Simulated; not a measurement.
# CdAg: a two-dimensional strain map, part 3 of 3

The task, for CdAg: map the energy over biaxial and axial strain.

DFT PBEsol, scalar-relativistic, plane waves, PAW.

### 22 p = 0.050, q = -0.025

The input, input.yaml:

```yaml
crystal:
  lattice:
    - [3.4965, 0.0, 0.0]
    - [0.0, 3.4965, 0.0]
    - [0.0, 0.0, 3.24675]
  atoms:
    - { symbol: Cd, position: [0.5, 0.5, 0.5] }
    - { symbol: Ag, position: [0.0, 0.0, 0.0] }
basis:
  ecutwfc: 420
kpoints:
  mp_grid: { grid: [14, 14, 14] }
hamiltonian:
  xc: pbesol
scf:
  occupations: { method: gaussian, width: 0.15 }
output:
  forces: true
  stress: true
  eigenvalues: true
  write_density: true
  write_potential: true
  elf: true
  volumetric_format: npy
```

Command:

```bash
$ dft run input.yaml --threads 1 --pin off --max-ram 2560MiB --backend cpu --events-out ev --progress --plain --runs-dir out
```

What it wrote (excerpt; [...] marks lines left out):

```text
Warning: RAYON_NUM_THREADS=1 ignored (pool sized by the plan → 1); use --threads N
[...]
Pseudopotentials: kind: paw
Pseudopotential: Cd, paw, valence charge 20, recommended cutoff 420 eV (normal), Cd.paw
Pseudopotential: Ag, paw, valence charge 19, recommended cutoff 420 eV (normal), Ag.paw
Functional definition: PBEsol
[...]
Crystal: 2 atoms, lattice volume = 39.693 Å³
[...]
Entropy (-TS):   -0.006593 eV (-3.296 meV/atom)
Fermi energy:    15.126394 eV
[...]
--- Forces (eV/Å), atoms counted from 1 ---
  atom   1  Cd     0.00000000     0.00000000     0.00000000
  atom   2  Ag     0.00000000     0.00000000     0.00000000
[...]
--- Stress (GPa, compression-positive) ---
       -6.981725       0.000000       0.000000
        0.000000      -6.981725       0.000000
        0.000000       0.000000      -6.380624
  P = ⅓ Tr σ = -6.7814 GPa (-67.814 kbar)
--- Band table (eV; the first three rows and the last of 288) ---
[... band rows left out ...]
[...]
```

Run time: 18 s. Hardware: 1 thread of Arm Neoverse V1, shared host; peak memory 0.45 GiB.

Density in a lattice plane of the grid's cell (edges 3.50 and 3.25 Å, at 0.000 of the third edge), which holds Ag.

Ten even steps from '0' (0.10 e/Å³) to '9' (21.11 e/Å³):
```
876421000000000000012467
654310000000000000001345
332100000000000000000123
111000000000000000000011
000000000000000000000000
000000000000000000000000
000000000000000000000000
000000000000000000000000
000000000000000000000000
000000000000000000000000
000000000000000000000000
000000000000000000000000
000000000000000000000000
111000000000000000000011
332100000000000000000123
654310000000000000001345
876421000000000000012467
997521000000000000012579
```
Columns run along the first of these edges and rows up along the second, over one cell in 24 and 18 even steps from the bottom left corner. Atoms in the plane (fractional): Ag at (0.00, 0.00).

ELF in the same plane.

Values, 12 rows by 12 columns:
```
0.77 0.68 0.53 0.33 0.18 0.17 0.17 0.17 0.18 0.33 0.53 0.68
0.60 0.54 0.42 0.26 0.18 0.18 0.19 0.18 0.18 0.26 0.42 0.54
0.41 0.37 0.27 0.20 0.19 0.20 0.21 0.20 0.19 0.20 0.27 0.37
0.23 0.21 0.19 0.19 0.20 0.21 0.21 0.21 0.20 0.19 0.19 0.21
0.17 0.18 0.19 0.21 0.22 0.21 0.20 0.21 0.22 0.21 0.19 0.18
0.17 0.18 0.20 0.22 0.22 0.20 0.19 0.20 0.22 0.22 0.20 0.18
0.17 0.18 0.19 0.21 0.22 0.21 0.20 0.21 0.22 0.21 0.19 0.18
0.23 0.21 0.19 0.19 0.20 0.21 0.21 0.21 0.20 0.19 0.19 0.21
0.41 0.37 0.27 0.20 0.19 0.20 0.21 0.20 0.19 0.20 0.27 0.37
0.60 0.54 0.42 0.26 0.18 0.18 0.19 0.18 0.18 0.26 0.42 0.54
0.77 0.68 0.53 0.33 0.18 0.17 0.17 0.17 0.18 0.33 0.53 0.68
0.87 0.75 0.57 0.37 0.19 0.17 0.16 0.17 0.19 0.37 0.57 0.75
```
Columns run along the first of these edges and rows up along the second, over one cell in 12 and 12 even steps from the bottom left corner. Atoms in the plane (fractional): Ag at (0.00, 0.00).

Both are smooth fields of the valence electrons: close to the nuclei they are not physical.

### 23 p = 0.050, q = 0.025

Changes to input.yaml since step 22:

```diff
@@ -4,3 +4,3 @@
     - [0.0, 3.4965, 0.0]
-    - [0.0, 0.0, 3.24675]
+    - [0.0, 0.0, 3.41325]
   atoms:
@@ -20,5 +20 @@
   eigenvalues: true
-  write_density: true
-  write_potential: true
-  elf: true
-  volumetric_format: npy
```

Command:

```bash
$ dft run input.yaml --threads 1 --pin off --max-ram 2560MiB --backend cpu --events-out ev --progress --plain --runs-dir out
```

What it wrote (excerpt; [...] marks lines left out):

```text
[...]
SCF converged after 7 iterations
Free energy (F): -15706.284656 eV
[...]
E sigma→0 (E₀):  -15706.281180 eV
Entropy (-TS):   -0.006952 eV (-3.476 meV/atom)
Fermi energy:    14.183375 eV
[...]
--- Forces (eV/Å), atoms counted from 1 ---
  atom   1  Cd     0.00000000     0.00000000     0.00000000
  atom   2  Ag     0.00000000    -0.00000000     0.00000000
[...]
--- Stress (GPa, compression-positive) ---
       -9.177243       0.000000       0.000000
        0.000000      -9.177243       0.000000
        0.000000       0.000000      -9.200284
  P = ⅓ Tr σ = -9.1849 GPa (-91.849 kbar)
--- Band table (eV; the first three rows and the last of 288) ---
  k-point 0: bands = ["-88.3930", "-77.8714", "-49.4714", "-49.4713", "-49.4713", "-41.3682", "-41.3682", "-41.3629", "5.1972", "5.2220", "5.7070", "5.7365", "5.7365", "6.2222", "9.3625", "9.4090", "10.1015", "10.1227", "10.1227", "18.7007", "18.7007", "19.3164", "22.2333", "23.9553"]
[...]
```

Wall time 15 s (1 thread of Arm Neoverse V1, shared host); peak memory 0.47 GiB.

### 24 p = -0.025, q = -0.025

Changes to input.yaml since step 23:

```diff
@@ -2,5 +2,5 @@
   lattice:
-    - [3.4965, 0.0, 0.0]
-    - [0.0, 3.4965, 0.0]
-    - [0.0, 0.0, 3.41325]
+    - [3.24675, 0.0, 0.0]
+    - [0.0, 3.24675, 0.0]
+    - [0.0, 0.0, 3.24675]
   atoms:
```

Command:

```bash
$ dft run input.yaml --threads 1 --pin off --max-ram 2560MiB --backend cpu --events-out ev --progress --plain --runs-dir out
```

What it wrote (excerpt; [...] marks lines left out):

```text
[...]
SCF converged after 6 iterations
Free energy (F): -15706.434179 eV
[...]
E sigma→0 (E₀):  -15706.432211 eV
Entropy (-TS):   -0.003937 eV (-1.968 meV/atom)
Fermi energy:    18.375568 eV
[...]
--- Forces (eV/Å), atoms counted from 1 ---
  atom   1  Cd     0.00000000    -0.00000000    -0.00000000
  atom   2  Ag    -0.00000000     0.00000000     0.00000000
[...]
--- Stress (GPa, compression-positive) ---
        6.384385       0.000000       0.000000
        0.000000       6.384385       0.000000
        0.000000       0.000000       6.384385
  P = ⅓ Tr σ = 6.3844 GPa (63.844 kbar)
--- Band table (eV; the first three rows and the last of 120) ---
  k-point 0: bands = ["-84.5441", "-74.2532", "-45.6219", "-45.6219", "-45.6219", "-37.7447", "-37.7447", "-37.7447", "8.6403", "8.6403", "8.9077", "9.5122", "9.5122", "9.5122", "12.9258", "12.9258", "13.9294", "13.9294", "13.9294", "23.4675", "23.4675", "23.4675", "28.9326", "29.7081"]
[...]
```

It took 6 s on 1 thread of Arm Neoverse V1, shared host; peak memory 0.35 GiB.

### 25 At p = -0.025, q = 0.025

Changes to input.yaml since step 24:

```diff
@@ -4,3 +4,3 @@
     - [0.0, 3.24675, 0.0]
-    - [0.0, 0.0, 3.24675]
+    - [0.0, 0.0, 3.41325]
   atoms:
```

Command:

```bash
$ dft run input.yaml --threads 1 --pin off --max-ram 2560MiB --backend cpu --events-out ev --progress --plain --runs-dir out
```

What it wrote (excerpt; [...] marks lines left out):

```text
[...]
SCF converged after 6 iterations
Free energy (F): -15706.471244 eV
[...]
E sigma→0 (E₀):  -15706.468767 eV
Entropy (-TS):   -0.004953 eV (-2.477 meV/atom)
Fermi energy:    17.206360 eV
[...]
--- Forces (eV/Å), atoms counted from 1 ---
  atom   1  Cd     0.00000000    -0.00000000    -0.00000000
  atom   2  Ag    -0.00000000     0.00000000     0.00000000
[...]
--- Stress (GPa, compression-positive) ---
        0.550411      -0.000000      -0.000000
       -0.000000       0.550411      -0.000000
       -0.000000      -0.000000       0.892625
  P = ⅓ Tr σ = 0.6645 GPa (6.645 kbar)
--- Band table (eV; the first three rows and the last of 288) ---
  k-point 0: bands = ["-85.5847", "-75.2374", "-46.6624", "-46.6616", "-46.6616", "-38.7383", "-38.7238", "-38.7238", "7.7026", "7.7461", "8.1726", "8.4701", "8.4701", "8.5568", "11.8873", "12.0132", "12.8797", "12.8797", "12.9195", "21.3239", "22.7053", "22.7053", "26.6064", "28.3107"]
[...]
```

It took 13 s on 1 thread of Arm Neoverse V1, shared host; peak memory 0.45 GiB.

### 26 p = 0.025, q = -0.025

Changes to input.yaml since step 25:

```diff
@@ -2,5 +2,5 @@
   lattice:
-    - [3.24675, 0.0, 0.0]
-    - [0.0, 3.24675, 0.0]
-    - [0.0, 0.0, 3.41325]
+    - [3.41325, 0.0, 0.0]
+    - [0.0, 3.41325, 0.0]
+    - [0.0, 0.0, 3.24675]
   atoms:
@@ -20 +20,5 @@
   eigenvalues: true
+  write_density: true
+  write_potential: true
+  elf: true
+  volumetric_format: npy
```

Command:

```bash
$ dft run input.yaml --threads 1 --pin off --max-ram 2560MiB --backend cpu --events-out ev --progress --plain --runs-dir out
```

What it wrote (excerpt; [...] marks lines left out):

```text
[...]
SCF converged after 6 iterations
Free energy (F): -15706.449375 eV
[...]
E sigma→0 (E₀):  -15706.446630 eV
Entropy (-TS):   -0.005490 eV (-2.745 meV/atom)
Fermi energy:    16.129515 eV
[...]
--- Forces (eV/Å), atoms counted from 1 ---
  atom   1  Cd     0.00000000    -0.00000000     0.00000000
  atom   2  Ag    -0.00000000     0.00000000     0.00000000
[...]
--- Stress (GPa, compression-positive) ---
       -3.887515       0.000000       0.000000
        0.000000      -3.887515       0.000000
        0.000000       0.000000      -3.336478
  P = ⅓ Tr σ = -3.7038 GPa (-37.038 kbar)
--- Band table (eV; the first three rows and the last of 288) ---
  k-point 0: bands = ["-86.5768", "-76.1738", "-47.6545", "-47.6545", "-47.6531", "-39.6708", "-39.6708", "-39.6555", "6.8155", "6.8733", "7.4673", "7.4769", "7.5524", "7.5524", "10.9715", "11.0990", "11.8747", "11.9211", "11.9211", "20.6055", "20.6055", "21.9893", "25.1193", "26.3509"]
[...]
```

Run time: 17 s. Hardware: 1 thread of Arm Neoverse V1, shared host; peak memory 0.45 GiB.

Density in a lattice plane of the grid's cell (edges 3.41 and 3.25 Å, at 0.000 of the third edge), which holds Ag.

Ten even steps from '0' (0.11 e/Å³) to '9' (21.11 e/Å³):
```
886421000000000000012468
664321000000000000012346
433210000000000000001233
221100000000000000000112
000000000000000000000000
000000000000000000000000
000000000000000000000000
000000000000000000000000
000000000000000000000000
000000000000000000000000
000000000000000000000000
000000000000000000000000
000000000000000000000000
000000000000000000000000
000000000000000000000000
221100000000000000000112
433210000000000000001233
664321000000000000012346
886421000000000000012468
997531000000000000013579
```
Columns run along the first of these edges and rows up along the second, over one cell in 24 and 20 even steps from the bottom left corner. Atoms in the plane (fractional): Ag at (0.00, 0.00).

ELF in the same plane.

Ten even steps from '0' (0.17) to '9' (0.87):
```
987654210000000001245678
876643210000000001234667
665442100000000000124456
544321000000000000012344
332210000000000000001223
111000000000000000000011
000000000000000000000000
000000000000000000000000
000000000000000000000000
000000000000000000000000
000000000000000000000000
000000000000000000000000
000000000000000000000000
111000000000000000000011
332210000000000000001223
544321000000000000012344
665442100000000000124456
876643210000000001234667
987654210000000001245678
998754310000000001345789
```
Columns run along the first of these edges and rows up along the second, over one cell in 24 and 20 even steps from the bottom left corner. Atoms in the plane (fractional): Ag at (0.00, 0.00).

Both are smooth fields of the valence electrons: close to the nuclei they are not physical.

### 27 p = 0.025, q = 0.025

Changes to input.yaml since step 26:

```diff
@@ -4,3 +4,3 @@
     - [0.0, 3.41325, 0.0]
-    - [0.0, 0.0, 3.24675]
+    - [0.0, 0.0, 3.41325]
   atoms:
@@ -20,5 +20 @@
   eigenvalues: true
-  write_density: true
-  write_potential: true
-  elf: true
-  volumetric_format: npy
```

Command:

```bash
$ dft run input.yaml --threads 1 --pin off --max-ram 2560MiB --backend cpu --events-out ev --progress --plain --runs-dir out
```

What it wrote (excerpt; [...] marks lines left out):

```text
Warning: RAYON_NUM_THREADS=1 ignored (pool sized by the plan → 1); use --threads N
[...]
[... 4 set-up lines as earlier in the session ...]
[...]
Crystal: 2 atoms, lattice volume = 39.765 Å³
[...]
Entropy (-TS):   -0.006192 eV (-3.096 meV/atom)
Fermi energy:    15.126222 eV
[...]
--- Forces (eV/Å), atoms counted from 1 ---
  atom   1  Cd     0.00000000    -0.00000000     0.00000000
  atom   2  Ag    -0.00000000     0.00000000     0.00000000
[...]
--- Stress (GPa, compression-positive) ---
       -6.993591      -0.000000       0.000000
        0.000000      -6.993591       0.000000
        0.000000       0.000000      -6.993591
  P = ⅓ Tr σ = -6.9936 GPa (-69.936 kbar)
--- Band table (eV; the first three rows and the last of 120) ---
[... band rows left out ...]
[...]
```

Run time: 6.4 s. Hardware: 1 thread of Arm Neoverse V1, shared host; peak memory 0.36 GiB.

### 28 Results of the scan

Energy above the undisturbed cell in meV/atom; points alike by symmetry are filled in, and a dash was not computed:

| p \ q | -0.050 | -0.025 | 0.000 | 0.025 | 0.050 |
| --- | --- | --- | --- | --- | --- |
| -0.050 | 113.9 | 71.2 | 39.7 | 17.5 | 4.4 |
| -0.025 | 39.3 | 16.4 | 3.4 | -2.2 | -1.3 |
| 0.000 | 5.1 | -1.6 | 0.0 | 8.1 | 21.0 |
| 0.025 | 2.3 | 8.8 | 22.2 | 41.1 | 63.9 |
| 0.050 | 23.6 | 41.1 | 63.8 | 91.1 | 121.8 |

Pressure in GPa:

| p \ q | -0.050 | -0.025 | 0.000 | 0.025 | 0.050 |
| --- | --- | --- | --- | --- | --- |
| -0.050 | 19.0 | 14.2 | 10.2 | 6.7 | 3.7 |
| -0.025 | 10.1 | 6.4 | 3.3 | 0.7 | -1.6 |
| 0.000 | 3.4 | 0.6 | -1.8 | -3.8 | -5.4 |
| 0.025 | -1.5 | -3.7 | -5.5 | -7.0 | -8.2 |
| 0.050 | -5.1 | -6.8 | -8.1 | -9.2 | -10.0 |

### 29 Results

The summary covers parts 1 to 3.

| quantity | value |
| --- | --- |
| highest point | 121.8 meV/atom at (p, q) = (0.050, 0.050) |
| lowest point away from the origin | -2.2 meV/atom at (-0.025, 0.025) |

What this shows: Of the points run, the lowest is (-0.025, 0.025), 2.2 meV/atom below the undisturbed cell, which was taken as given and not relaxed at this level. At |p| = |q| = 0.050, points where p and q have the same sign cost 117.9 meV/atom on average, those of opposite sign 14.0: stretching in the plane is cheaper with a contraction along z.
